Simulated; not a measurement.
# BH7OSSi2: a few dozen steps of dynamics

Aim: follow BH7OSSi2 for 50 steps at constant energy (1500 K) and see how far bonds stretch and how energy moves between motion and potential.

The runs use an electronic-structure code, Gaussian basis; revPBE/6-31G*.

**1. The geometry**

An earlier PBE0-D4 in a triple-zeta def2 set relaxation fixed the geometry.

12 atoms, charge 0, spin multiplicity 1.

Atoms are counted from 1 here; the program's logs count them from 0.

Bond lengths: Si1–O2 1.637 Å, Si1–H6 1.487 Å, Si1–H7 1.483 Å, Si1–H8 1.487 Å, O2–Si3 1.651 Å, Si3–B4 1.999 Å, Si3–H9 1.492 Å, Si3–H10 1.492 Å, B4–S5 1.760 Å, B4–H11 1.194 Å, S5–H12 1.348 Å. Angles: O2–Si1–H6 110.4°, O2–Si1–H7 107.8°, O2–Si1–H8 110.4°, H6–Si1–H7 109.6°, H6–Si1–H8 109.0°, H7–Si1–H8 109.6°, Si1–O2–Si3 142.0°, O2–Si3–B4 108.2°, O2–Si3–H9 109.1°, O2–Si3–H10 109.1°, B4–Si3–H9 111.6°, B4–Si3–H10 111.6°, H9–Si3–H10 107.3°, Si3–B4–S5 120.4°, Si3–B4–H11 124.4°, S5–B4–H11 115.2°, B4–S5–H12 98.7°.

**2. Dynamics**

Input file in.yaml:

```yaml
crystal:
  periodic: [false, false, false]
  atoms:
    - {symbol: Si, position_ang: [-1.232624, 0.661499, 1.737748]}
    - {symbol: O, position_ang: [-0.384547, 0.140005, 0.438451]}
    - {symbol: Si, position_ang: [1.085497, 0.283331, -0.298925]}
    - {symbol: B, position_ang: [1.087565, -0.885312, -1.921020]}
    - {symbol: S, position_ang: [-0.334609, -1.834272, -2.336942]}
    - {symbol: H, position_ang: [-1.404678, 2.137156, 1.685801]}
    - {symbol: H, position_ang: [-2.562003, 0.003921, 1.705685]}
    - {symbol: H, position_ang: [-0.527233, 0.300375, 2.995543]}
    - {symbol: H, position_ang: [2.154285, -0.112258, 0.664026]}
    - {symbol: H, position_ang: [1.315906, 1.714180, -0.653223]}
    - {symbol: H, position_ang: [2.012758, -1.001006, -2.666962]}
    - {symbol: H, position_ang: [-1.133418, -1.462717, -1.316284]}
basis:
  gaussian: {orbitals: "6-31G*"}
hamiltonian: {xc: {name: revPBE}}
md: {timestep: 0.5 fs, n_steps: 50, ensemble: nve, temperature: 1500, initial_velocities: maxwell_boltzmann, seed: 113}
```

The run is started by

```bash
dft run in.yaml --threads 4 --pin off --events-out ev --progress --plain --max-ram 10444MiB
```

What it wrote (excerpt; [...] marks lines left out):

```text
Functional definition: revPBE
  name "revPBE"
  cite "Zhang & Yang, Phys. Rev. Lett. 80, 890 (1998) doi:10.1103/PhysRevLett.80.890"
  cite "Perdew, Burke & Ernzerhof, Phys. Rev. Lett. 77, 3865 (1996) doi:10.1103/PhysRevLett.77.3865"
[...]
1214 factors; their error is unknown
[...]
mean field -29422.16828120 eV, -1081.2447412720 hartree, gradient 1.6e-5 eV, S^2 0.000000; 0 other end points of the search recorded, 0 dependent functions left out
[...]
reference -29422.16833672 eV, -1081.2447433126 hartree; 32, 32 occupied and 69, 69 virtual orbitals, 1214 factors
md step     0: t =     0.00 fs  T =  1500.0 K  F+E_penalty+E_count = -29422.16828120 eV  E_kin = 1.938900 eV  conserved = -29420.22938121 eV  (28 SCF iters)
[...]
md step    12: t =     6.00 fs  T =   571.8 K  F+E_penalty+E_count = -29420.96077389 eV  E_kin = 0.739084 eV  conserved = -29420.22169009 eV  (29 SCF iters)
[...]
md step    24: t =    12.00 fs  T =   590.9 K  F+E_penalty+E_count = -29420.98627817 eV  E_kin = 0.763779 eV  conserved = -29420.22249954 eV  (31 SCF iters)
[...]
md step    36: t =    18.00 fs  T =   948.7 K  F+E_penalty+E_count = -29421.44977662 eV  E_kin = 1.226239 eV  conserved = -29420.22353773 eV  (31 SCF iters)
[...]
md step    48: t =    24.00 fs  T =   894.1 K  F+E_penalty+E_count = -29421.37852754 eV  E_kin = 1.155694 eV  conserved = -29420.22283322 eV  (30 SCF iters)
[...]
md step    49: t =    24.50 fs  T =   976.6 K  F+E_penalty+E_count = -29421.48709429 eV  E_kin = 1.262324 eV  conserved = -29420.22477016 eV  (31 SCF iters)
[...]
md step    50: t =    25.00 fs  T =  1042.9 K  F+E_penalty+E_count = -29421.57475944 eV  E_kin = 1.348061 eV  conserved = -29420.22669879 eV  (29 SCF iters)
Total energy: -29421.57481490 eV, -1081.2229317879 hartree
Atom 0 at    -1.189374     0.636640     1.746557 Å, force    -0.435749    -1.448740    -0.722776 eV/Å
Atom 1 at    -0.501107     0.033082     0.166449 Å, force    -1.381012     1.089103     2.998103 eV/Å
Atom 2 at     1.113602     0.334034    -0.275340 Å, force    -0.259319     0.162971    -0.858596 eV/Å
Atom 3 at     1.194959    -0.934495    -1.902912 Å, force    -1.879441     0.305384     1.124170 eV/Å
Atom 4 at    -0.365942    -1.795080    -2.260480 Å, force     0.235935     0.552417     0.475232 eV/Å
Atom 5 at    -1.380528     2.114034     1.834791 Å, force     0.448519     0.205848    -0.213227 eV/Å
Atom 6 at    -2.643665     0.144176     1.991735 Å, force     0.759610    -0.002144    -0.601844 eV/Å
Atom 7 at    -0.499628     0.078712     3.012800 Å, force     0.132422     0.333570    -0.792471 eV/Å
Atom 8 at     2.001782     0.003656     0.888945 Å, force     0.202445     0.099448    -0.017629 eV/Å
Atom 9 at     1.173258     1.838474    -0.625452 Å, force     0.308547    -0.576135     0.161858 eV/Å
Atom 10 at     1.994248    -1.149938    -2.674407 Å, force     1.655530    -0.318125    -1.147411 eV/Å
Atom 11 at    -1.083060    -1.191511    -1.225287 Å, force     0.212513    -0.403595    -0.405408 eV/Å
Dipole moment:     0.060985     0.195477     0.280355 e Å
```

It took 64 s on 4 threads of Arm Neoverse V1, shared host.

**3. The trajectory**

One row in 4; energies are counted from the first frame:

| time (fs) | T (K) | potential (meV) | conserved (meV) | Si3–H10 (Å) |
| --- | --- | --- | --- | --- |
| 0.0 | 1500 | 0.0 | 0.00 | 1.492 |
| 2.0 | 1132 | 481.2 | 5.87 | 1.618 |
| 4.0 | 637 | 1124.3 | 8.67 | 1.692 |
| 6.0 | 572 | 1207.5 | 7.69 | 1.687 |
| 8.0 | 749 | 975.3 | 4.49 | 1.607 |
| 10.0 | 708 | 1028.4 | 5.12 | 1.479 |
| 12.0 | 591 | 1182.0 | 6.88 | 1.377 |
| 14.0 | 773 | 946.0 | 5.92 | 1.385 |
| 16.0 | 1027 | 615.4 | 3.76 | 1.495 |
| 18.0 | 949 | 718.5 | 5.84 | 1.620 |
| 20.0 | 778 | 940.1 | 6.98 | 1.693 |
| 22.0 | 720 | 1015.9 | 7.18 | 1.688 |
| 24.0 | 894 | 789.8 | 6.55 | 1.607 |

Positions (Å) and forces (eV/Å) at 25.0 fs:

```xyz
12

Si   -1.189    0.637    1.747   -0.436   -1.449   -0.723
O    -0.501    0.033    0.166   -1.381    1.089    2.998
Si    1.114    0.334   -0.275   -0.259    0.163   -0.859
B     1.195   -0.934   -1.903   -1.879    0.305    1.124
S    -0.366   -1.795   -2.260    0.236    0.552    0.475
H    -1.381    2.114    1.835    0.449    0.206   -0.213
H    -2.644    0.144    1.992    0.760   -0.002   -0.602
H    -0.500    0.079    3.013    0.132    0.334   -0.792
H     2.002    0.004    0.889    0.202    0.099   -0.018
H     1.173    1.838   -0.625    0.309   -0.576    0.162
H     1.994   -1.150   -2.674    1.656   -0.318   -1.147
H    -1.083   -1.192   -1.225    0.213   -0.404   -0.405
```

**4. Results**

| quantity | value |
| --- | --- |
| length | 50 steps of 0.5 fs |
| temperature, first and last frame | 1500, 1043 K |
| temperature, second half | mean 846 K, from 601 to 1043 K |
| swing of the potential | 1236 meV |
| largest change of the conserved energy | 8.67 meV |
| range of Si3–H10 | 1.365 to 1.701 Å |

What this shows: The temperature starts at 1500 K and ranges from 550 to 1500 K; in so small a system it swings widely. The conserved energy moves by 8.67 meV, 0.7 % of the potential's swing, so the step is short enough for this stretch. Si3–H10 swings most, by 0.34 Å; no bond breaks. A run of 25 fs gives no averages.
